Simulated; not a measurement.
**WS2: B on a S site**

What does B on a S site do to the electrons of WS2? The defect is relaxed in a supercell and its densities are compared with the perfect crystal's.

The COD entry's cell or inner coordinates are ideal or old and differ from later refinements, so a difference from it is no clean test against experiment.

Computed with an electronic-structure code (DFT PBE, scalar-relativistic, plane waves, PAW, unless a step's input says otherwise).

## Step 1: The structure to begin with

The structure is hexagonal, space group P6_3/mmc (No. 194). Conventional cell: a = 3.180 Å, b = 3.180 Å, c = 12.500 Å, α = 90.00°, β = 90.00°, γ = 120.00°. W (site symmetry -6m2) has 6 S at 2.41 Å as nearest neighbours. S (site symmetry 3m) is surrounded by 3 W at 2.41 Å.

Structure file:

```cif
data_structure
_symmetry_space_group_name_H-M 'P6_3/mmc'
_symmetry_Int_Tables_number 194
_cell_length_a 3.1800
_cell_length_b 3.1800
_cell_length_c 12.5000
_cell_angle_alpha 90.000
_cell_angle_beta 90.000
_cell_angle_gamma 120.000
_cell_volume 109.47
loop_
_atom_site_label
_atom_site_type_symbol
_atom_site_symmetry_multiplicity
_atom_site_Wyckoff_symbol
_atom_site_fract_x
_atom_site_fract_y
_atom_site_fract_z
_atom_site_occupancy
W1 W 2 d 0.33333 0.66667 0.75000 1
S1 S 4 f 0.33333 0.66667 0.12500 1
```

The runs take a perfect supercell of 54 atoms; the defect goes to fractional position (0.111, 0.222, 0.625).

## Step 2: The perfect supercell

Input file input.yaml:

```yaml
crystal:
  lattice:
    - [9.54, 0.0, 0.0]
    - [-4.77, 8.261882, 0.0]
    - [0.0, 0.0, 12.5]
  atoms:
    - { symbol: W, position: [0.111111, 0.222222, 0.25] }
    - { symbol: W, position: [0.111111, 0.555556, 0.25] }
    - { symbol: W, position: [0.111111, 0.888889, 0.25] }
    - { symbol: W, position: [0.444444, 0.222222, 0.25] }
    - { symbol: W, position: [0.444444, 0.555556, 0.25] }
    - { symbol: W, position: [0.444444, 0.888889, 0.25] }
    - { symbol: W, position: [0.777778, 0.222222, 0.25] }
    - { symbol: W, position: [0.777778, 0.555556, 0.25] }
    - { symbol: W, position: [0.777778, 0.888889, 0.25] }
    - { symbol: W, position: [0.222222, 0.111111, 0.75] }
    - { symbol: W, position: [0.222222, 0.444444, 0.75] }
    - { symbol: W, position: [0.222222, 0.777778, 0.75] }
    - { symbol: W, position: [0.555556, 0.111111, 0.75] }
    - { symbol: W, position: [0.555556, 0.444444, 0.75] }
    - { symbol: W, position: [0.555556, 0.777778, 0.75] }
    - { symbol: W, position: [0.888889, 0.111111, 0.75] }
    - { symbol: W, position: [0.888889, 0.444444, 0.75] }
    - { symbol: W, position: [0.888889, 0.777778, 0.75] }
    - { symbol: S, position: [0.111111, 0.222222, 0.625] }
    - { symbol: S, position: [0.111111, 0.555556, 0.625] }
    - { symbol: S, position: [0.111111, 0.888889, 0.625] }
    - { symbol: S, position: [0.444444, 0.222222, 0.625] }
    - { symbol: S, position: [0.444444, 0.555556, 0.625] }
    - { symbol: S, position: [0.444444, 0.888889, 0.625] }
    - { symbol: S, position: [0.777778, 0.222222, 0.625] }
    - { symbol: S, position: [0.777778, 0.555556, 0.625] }
    - { symbol: S, position: [0.777778, 0.888889, 0.625] }
    - { symbol: S, position: [0.222222, 0.111111, 0.125] }
    - { symbol: S, position: [0.222222, 0.444444, 0.125] }
    - { symbol: S, position: [0.222222, 0.777778, 0.125] }
    - { symbol: S, position: [0.555556, 0.111111, 0.125] }
    - { symbol: S, position: [0.555556, 0.444444, 0.125] }
    - { symbol: S, position: [0.555556, 0.777778, 0.125] }
    - { symbol: S, position: [0.888889, 0.111111, 0.125] }
    - { symbol: S, position: [0.888889, 0.444444, 0.125] }
    - { symbol: S, position: [0.888889, 0.777778, 0.125] }
    - { symbol: S, position: [0.111111, 0.222222, 0.875] }
    - { symbol: S, position: [0.111111, 0.555556, 0.875] }
    - { symbol: S, position: [0.111111, 0.888889, 0.875] }
    - { symbol: S, position: [0.444444, 0.222222, 0.875] }
    - { symbol: S, position: [0.444444, 0.555556, 0.875] }
    - { symbol: S, position: [0.444444, 0.888889, 0.875] }
    - { symbol: S, position: [0.777778, 0.222222, 0.875] }
    - { symbol: S, position: [0.777778, 0.555556, 0.875] }
    - { symbol: S, position: [0.777778, 0.888889, 0.875] }
    - { symbol: S, position: [0.222222, 0.111111, 0.375] }
    - { symbol: S, position: [0.222222, 0.444444, 0.375] }
    - { symbol: S, position: [0.222222, 0.777778, 0.375] }
    - { symbol: S, position: [0.555556, 0.111111, 0.375] }
    - { symbol: S, position: [0.555556, 0.444444, 0.375] }
    - { symbol: S, position: [0.555556, 0.777778, 0.375] }
    - { symbol: S, position: [0.888889, 0.111111, 0.375] }
    - { symbol: S, position: [0.888889, 0.444444, 0.375] }
    - { symbol: S, position: [0.888889, 0.777778, 0.375] }
basis:
  ecutwfc: 420
  fft_grid_basis: typed
kpoints:
  mp_grid: { grid: [3, 3, 1] }
hamiltonian:
  xc: pbe
  pseudopotentials: { kind: paw }
scf:
  occupations: { method: gaussian, width: 0.05 }
output:
  forces: true
  stress: false
  eigenvalues: true
  bader: false
  write_density: true
  volumetric_format: npy
```

Run with:

```bash
dft run input.yaml --threads 8 --pin off --max-ram 16384MiB --backend cpu --events-out ev --progress --plain --runs-dir out
```

What it wrote (excerpt; [...] marks lines left out):

```text
Warning: the atoms were moved onto the symmetric positions of the space group found under crystal.symmetry.tolerance 1.0e-5 (fractional; no operation is sought that the atoms, as they stand in a round, miss by more than twice it, and no atom is moved by as much as it), and the run uses [...]
Warning: RAYON_NUM_THREADS=8 ignored (pool sized by the plan → 8); use --threads N
[...]
Pseudopotentials: kind: paw
Pseudopotential: W, paw, valence charge 14, recommended cutoff 420 eV (normal), W.paw
Pseudopotential: S, paw, valence charge 6, recommended cutoff 420 eV (normal), S.paw
Functional definition: PBE
[...]
Crystal: 54 atoms, lattice volume = 985.229 Å³
Basis set: ecut = 420 eV, 19181 PW (Γ), exchange–correlation on 128×128×180 points (8 copies of the dense FFT grid, shifted against one another)
[...]
k-points: 3 of 9
[...]
SCF iter   1: F=—  HF=-219444.885369 eV  |F-HF|=—  |Δ(HF+E_count)|=         —  Δρ=5.01e-3  dr2=1.28e-1  ethr=1.77e-3  ⟨swp⟩=6.0  Hψ=3605  notcnv=0
[...]
SCF iter   7: F=-219444.968546 eV  HF=-219444.968546 eV  |F-HF|=1.53e-8  |Δ(HF+E_count)|=   2.22e-7  Δρ=8.67e-7  dr2=1.21e-8  ethr=2.14e-11  ⟨swp⟩=9.7  Hψ=3632  notcnv=0
[...]
SCF converged after 7 iterations
Free energy (F): -219444.968546 eV
[...]
E sigma→0 (E₀):  -219444.968546 eV
Fermi energy:    11.836224 eV
[...]
--- Forces (eV/Å), atoms counted from 1 ---
  atom   1  W      0.00000000    -0.00000000    -0.00000000
  atom   2  W      0.00000000    -0.00000000    -0.00000000
  atom   3  W      0.00000000    -0.00000000    -0.00000000
  atom   4  W     -0.00000000    -0.00000000    -0.00000000
  atom   5  W     -0.00000000    -0.00000000    -0.00000000
  atom   6  W      0.00000000    -0.00000000    -0.00000000
  atom   7  W      0.00000000    -0.00000000    -0.00000000
  atom   8  W     -0.00000000    -0.00000000    -0.00000000
[...]
--- Band table (eV) ---
[...]
```

Wall time 13 s (8 threads of Arm Neoverse N1, shared host); peak memory 3.9 GiB.

## Step 3: Relaxing the defect cell


Edit input.yaml of step 2 so:

```diff
@@ -15,4 +15,4 @@
     - { symbol: W, position: [0.777778, 0.888889, 0.25] }
-    - { symbol: W, position: [0.222222, 0.111111, 0.75] }
-    - { symbol: W, position: [0.222222, 0.444444, 0.75] }
+    - { symbol: W, position: [0.2217373987, 0.1105666375, 0.7525527696], spin: 0.5 }
+    - { symbol: W, position: [0.2219147907, 0.4411412751, 0.7530804342], spin: 0.5 }
     - { symbol: W, position: [0.222222, 0.777778, 0.75] }
@@ -21,14 +21,14 @@
     - { symbol: W, position: [0.555556, 0.777778, 0.75] }
-    - { symbol: W, position: [0.888889, 0.111111, 0.75] }
+    - { symbol: W, position: [0.8908038418, 0.1106797163, 0.7506969841], spin: 0.5 }
     - { symbol: W, position: [0.888889, 0.444444, 0.75] }
     - { symbol: W, position: [0.888889, 0.777778, 0.75] }
-    - { symbol: S, position: [0.111111, 0.222222, 0.625] }
-    - { symbol: S, position: [0.111111, 0.555556, 0.625] }
-    - { symbol: S, position: [0.111111, 0.888889, 0.625] }
-    - { symbol: S, position: [0.444444, 0.222222, 0.625] }
-    - { symbol: S, position: [0.444444, 0.555556, 0.625] }
+    - { symbol: B, position: [0.1137868324, 0.2240901164, 0.6256371627], spin: 0.5 }
+    - { symbol: S, position: [0.1125505583, 0.5544355065, 0.6249851309] }
+    - { symbol: S, position: [0.1160893405, 0.8893921709, 0.6235137336] }
+    - { symbol: S, position: [0.4390088915, 0.2238756808, 0.6239151014] }
+    - { symbol: S, position: [0.4450790114, 0.5565527709, 0.6229720612] }
     - { symbol: S, position: [0.444444, 0.888889, 0.625] }
-    - { symbol: S, position: [0.777778, 0.222222, 0.625] }
+    - { symbol: S, position: [0.7747972192, 0.2183685647, 0.6285663125] }
     - { symbol: S, position: [0.777778, 0.555556, 0.625] }
-    - { symbol: S, position: [0.777778, 0.888889, 0.625] }
+    - { symbol: S, position: [0.7802620255, 0.8919813616, 0.620689255] }
     - { symbol: S, position: [0.222222, 0.111111, 0.125] }
@@ -42,3 +42,3 @@
     - { symbol: S, position: [0.888889, 0.777778, 0.125] }
-    - { symbol: S, position: [0.111111, 0.222222, 0.875] }
+    - { symbol: S, position: [0.1134806135, 0.2271901644, 0.8795291094] }
     - { symbol: S, position: [0.111111, 0.555556, 0.875] }
@@ -60,2 +60,4 @@
     - { symbol: S, position: [0.888889, 0.777778, 0.375] }
+magnetization:
+  spin_polarized: true
 basis:
@@ -73,5 +75,10 @@
   stress: false
-  eigenvalues: true
+  eigenvalues: false
   bader: false
-  write_density: true
+  write_density: false
   volumetric_format: npy
+  populations: true
+relax:
+  adjacent_minimum: "off"
+  max_steps: 30
+  f_tol: 0.05
```

Run with:

```bash
dft run input.yaml --threads 8 --pin off --max-ram 16384MiB --backend cpu --events-out ev --progress --plain --runs-dir out
```

What it wrote:

```text
settings of this run that can trade accuracy for cost: output.eigenvalues: false. Do not mix this run's numbers with those of runs without the same settings; the input reference describes each key
Warning: RAYON_NUM_THREADS=8 ignored (pool sized by the plan → 8); use --threads N
Engine: dft, aarch64-unknown-linux-gnu
[... 2 set-up lines as earlier in the session ...]
Pseudopotential: B, paw, valence charge 3, recommended cutoff 420 eV (normal), B.paw
[... 2 set-up lines as earlier in the session ...]
  parameter kappa = 0.804
  parameter beta = 0.06672455060314922
  exchange = pbe_x(kappa = kappa, mu = beta*pi^2/3)
  correlation = pbe_c(beta = beta)
Crystal: 54 atoms, lattice volume = 985.229 Å³
Basis set: ecut = 420 eV, 19181 PW (Γ), exchange–correlation on 128×128×180 points (8 copies of the dense FFT grid, shifted against one another)
Bands: 288, of which v1, the nominal top of the filled ones, is band 233 counted from 1 (232 counted from 0)
Symmetry: 1 space group operations
Space group: P1 (ITA 1), of the structure as read, at distance tolerance 1.0e-4 Å
Magnetic group: BNS 1.1 (UNI 1), of the structure as read, at distance tolerance 1.0e-4 Å
k-points: 5 of 9 (time reversal used)
Non-local potential: W, projectors of the file, l = 0: 3, l = 1: 2, l = 2: 2, l = 3: 1
Non-local potential: B, projectors of the file, l = 0: 2, l = 1: 2, l = 2: 1
Non-local potential: S, projectors of the file, l = 0: 2, l = 1: 2, l = 2: 2
PAW form: soft (Blöchl's): semilocal exchange-correlation on the pseudo side does not see the compensation charge
PAW one-centre angular grid: W, 590 points (default); XC on 64 Gauss nodes
PAW one-centre angular grid: B, 110 points (default); XC on 64 Gauss nodes
PAW one-centre angular grid: S, 110 points (default); XC on 64 Gauss nodes
Starting moments: Σ|m| = 2 μB on 4 of 54 sites
Initial wavefunctions: pseudopotential atomic-orbital guess
Functional: x = pbe(κ = 0.804, μ = 0.2195149727645171), c = pbe(β = 0.06672455060314922)
SCF iter   1: F=—  HF=-218699.394452 eV  |F-HF|=—  |Δ(HF+E_count)|=         —  Δρ=2.42e-2 (↑2.42e-2 ↓2.40e-2)  dr2=2.74e1  dr2_m=6.01e-2  M=0.920 μB ∫|m|=1.335 μB  β_m=0.30  ethr=3.10e-3  ⟨swp⟩=6.0  Hψ=11895  notcnv=0  defer=1
Mixer restart at iter 1: flushing history
preconditioner: auto → Kerker (q_TF=auto, 2.407 Å⁻¹)  [metal: Δε(μ)=0.042 eV  Ē_g=8.641 eV  σ=0.050 eV  W_gap=0.44  n_scr=236 (ndim 8)  ℏωp=21.2 eV  f_vac=0.005  D(μ)=8.65/eV (n_scr^D=22)]
spin=Collinear: Kerker preconditioning applied to the charge; magnetization (m = ρ↑ − ρ↓) channel mixes plain (no charge-response kernel on spin).
SCF iter   2: F=—  HF=-218696.185828 eV  |F-HF|=—  |Δ(HF+E_count)|=    3.21e0  Δρ=1.66e-2 (↑1.66e-2 ↓1.66e-2)  dr2=1.40e1  dr2_m=3.55e-2  M=0.900 μB ∫|m|=1.238 μB  β_m=0.57  ethr=3.10e-3  ⟨swp⟩=2.0  Hψ=3369  notcnv=0  defer=502
SCF iter   3: F=—  HF=-218694.022808 eV  |F-HF|=—  |Δ(HF+E_count)|=    2.16e0  Δρ=5.23e-3 (↑5.01e-3 ↓5.23e-3)  dr2=3.67e0  dr2_m=5.16e-3  M=0.908 μB ∫|m|=1.061 μB  β_m=0.79  ethr=3.00e-3  ⟨swp⟩=2.0  Hψ=4188  notcnv=0  defer=502
SCF iter   4: F=—  HF=-218693.448150 eV  |F-HF|=—  |Δ(HF+E_count)|=   5.75e-1  Δρ=1.66e-3 (↑1.56e-3 ↓1.66e-3)  dr2=5.41e-1  dr2_m=1.88e-3  M=0.939 μB ∫|m|=1.022 μB  β_m=0.89  ethr=7.90e-4  ⟨swp⟩=2.2  Hψ=4092  notcnv=0  defer=502
SCF iter   5: F=—  HF=-218693.479758 eV  |F-HF|=—  |Δ(HF+E_count)|=   3.16e-2  Δρ=1.08e-3 (↑8.99e-4 ↓1.08e-3)  dr2=1.41e-1  dr2_m=9.30e-4  M=0.977 μB ∫|m|=1.070 μB  β_m=0.95  ethr=1.16e-4  ⟨swp⟩=2.0  Hψ=3884  notcnv=0  defer=502
SCF iter   6: F=—  HF=-218693.481741 eV  |F-HF|=—  |Δ(HF+E_count)|=         —  Δρ=5.15e-4 (↑5.06e-4 ↓5.15e-4)  dr2=5.53e-2  dr2_m=2.55e-4  M=0.989 μB ∫|m|=1.108 μB  β_m=0.95  ethr=3.03e-5  ⟨swp⟩=2.0  Hψ=4157  notcnv=0  defer=502
[... 129 lines left out ...]
    - { symbol: S, position: [0.7805270280410193, 0.8911057752094268, 0.6229605828134405] }
    - { symbol: S, position: [0.22232424737488368, 0.1112080978342973, 0.12416175374003835] }
    - { symbol: S, position: [0.2223213601273102, 0.4444624838603801, 0.12416620349977935] }
    - { symbol: S, position: [0.22233495597413, 0.7778361093528174, 0.12423422581636023] }
    - { symbol: S, position: [0.555692183525245, 0.11119998169627045, 0.12423106690068043] }
    - { symbol: S, position: [0.5558564981018693, 0.4446050650773757, 0.12430970306328895] }
    - { symbol: S, position: [0.5556834779231937, 0.7778368700454193, 0.12423523904791114] }
    - { symbol: S, position: [0.8890644897597364, 0.1112072776770442, 0.12416310098674085] }
    - { symbol: S, position: [0.8889281712339994, 0.444605680595419, 0.12430882194208596] }
    - { symbol: S, position: [0.8889215151243661, 0.7776642315281684, 0.1243085606180988] }
    - { symbol: S, position: [0.11124834455911684, 0.2222951803409373, 0.8724303414287201] }
    - { symbol: S, position: [0.10983532470211702, 0.5575527283119076, 0.8749831678628158] }
    - { symbol: S, position: [0.10987522601647126, 0.8856136834927331, 0.8750269286295445] }
    - { symbol: S, position: [0.4478240156970506, 0.22361847019429418, 0.8749334592359413] }
    - { symbol: S, position: [0.44793653479201556, 0.5575456706933796, 0.87498236787551] }
    - { symbol: S, position: [0.4446072129521003, 0.8889979064380226, 0.8720303842957864] }
    - { symbol: S, position: [0.7760099347155824, 0.22361055912198866, 0.8749426252099043] }
    - { symbol: S, position: [0.7779251241250559, 0.5556401312760049, 0.8731861660610513] }
    - { symbol: S, position: [0.7759440767897889, 0.8856172754237135, 0.8750296671248209] }
    - { symbol: S, position: [0.22222086833947674, 0.11130468825172837, 0.3750701675362509] }
    - { symbol: S, position: [0.22221738029139046, 0.44425549852013496, 0.3750793003075736] }
    - { symbol: S, position: [0.22228514208741382, 0.777821735921869, 0.3749989262866755] }
    - { symbol: S, position: [0.5557161558589586, 0.11125160360631191, 0.3750010194239474] }
    - { symbol: S, position: [0.5556017005257383, 0.44447262322928127, 0.37511349986068904] }
    - { symbol: S, position: [0.5557166826473079, 0.7778211655920377, 0.3749999640600213] }
    - { symbol: S, position: [0.8892658024977081, 0.11130587784901196, 0.375072682062523] }
    - { symbol: S, position: [0.8890510485605856, 0.44447398655157255, 0.37511416847648177] }
    - { symbol: S, position: [0.8890539276814238, 0.7779274638714911, 0.37510481836083875] }
--- Löwdin populations: 54 sites ---
  site symbol       q [e]    m [muB]
     0      W     13.5282     0.0000
     1      W     13.5279     0.0000
     2      W     13.5279     0.0000
     3      W     13.5279     0.0000
     4      W     13.5279     0.0000
     5      W     13.5281     0.0000
     6      W     13.5279     0.0000
     7      W     13.5293     0.0000
     8      W     13.5279     0.0000
     9      W     13.5020     0.0000
    10      W     13.5027     0.0000
    11      W     13.5306     0.0000
    12      W     13.5305     0.0000
    13      W     13.5189     0.0000
    14      W     13.5306     0.0000
    15      W     13.5021     0.0000
    16      W     13.5189     0.0000
    17      W     13.5196     0.0000
    18      B      3.5159     0.0000
    19      S      6.1118     0.0000
    20      S      6.1119     0.0000
    21      S      6.1122     0.0000
    22      S      6.1118     0.0000
    23      S      6.1291     0.0000
    24      S      6.1122     0.0000
    25      S      6.1197     0.0000
    26      S      6.1118     0.0000
    27      S      6.1102     0.0000
    28      S      6.1102     0.0000
    29      S      6.1090     0.0000
    30      S      6.1090     0.0000
    31      S      6.1078     0.0000
    32      S      6.1090     0.0000
    33      S      6.1102     0.0000
    34      S      6.1078     0.0000
    35      S      6.1078     0.0000
    36      S      6.0542     0.0000
    37      S      6.1273     0.0000
    38      S      6.1270     0.0000
    39      S      6.1273     0.0000
    40      S      6.1273     0.0000
    41      S      6.1222     0.0000
    42      S      6.1273     0.0000
    43      S      6.1133     0.0000
    44      S      6.1270     0.0000
    45      S      6.1113     0.0000
    46      S      6.1113     0.0000
    47      S      6.1077     0.0000
    48      S      6.1077     0.0000
    49      S      6.1083     0.0000
    50      S      6.1077     0.0000
    51      S      6.1113     0.0000
    52      S      6.1083     0.0000
    53      S      6.1083     0.0000
  spilling = 0.008902 (of n_electrons = 465.000000)
settings of this run that can trade accuracy for cost: output.eigenvalues: false. Do not mix this run's numbers with those of runs without the same settings; the input reference describes each key
```

Run time: 16 min. Hardware: 8 threads of Arm Neoverse N1, shared host; peak memory 9.3 GiB.

| step | energy from step 1 (eV) | largest force component (eV/Å) |
| --- | --- | --- |
| 1 | 0.000 | 4.079 |
| 2 | -1.027 | 2.852 |
| 3 | -1.438 | 0.618 |
| 4 | -1.538 | 0.205 |
| 5 | -1.550 | 0.097 |
| 6 | -1.551 | 0.017 |

(Continued in part 2 of 3.)
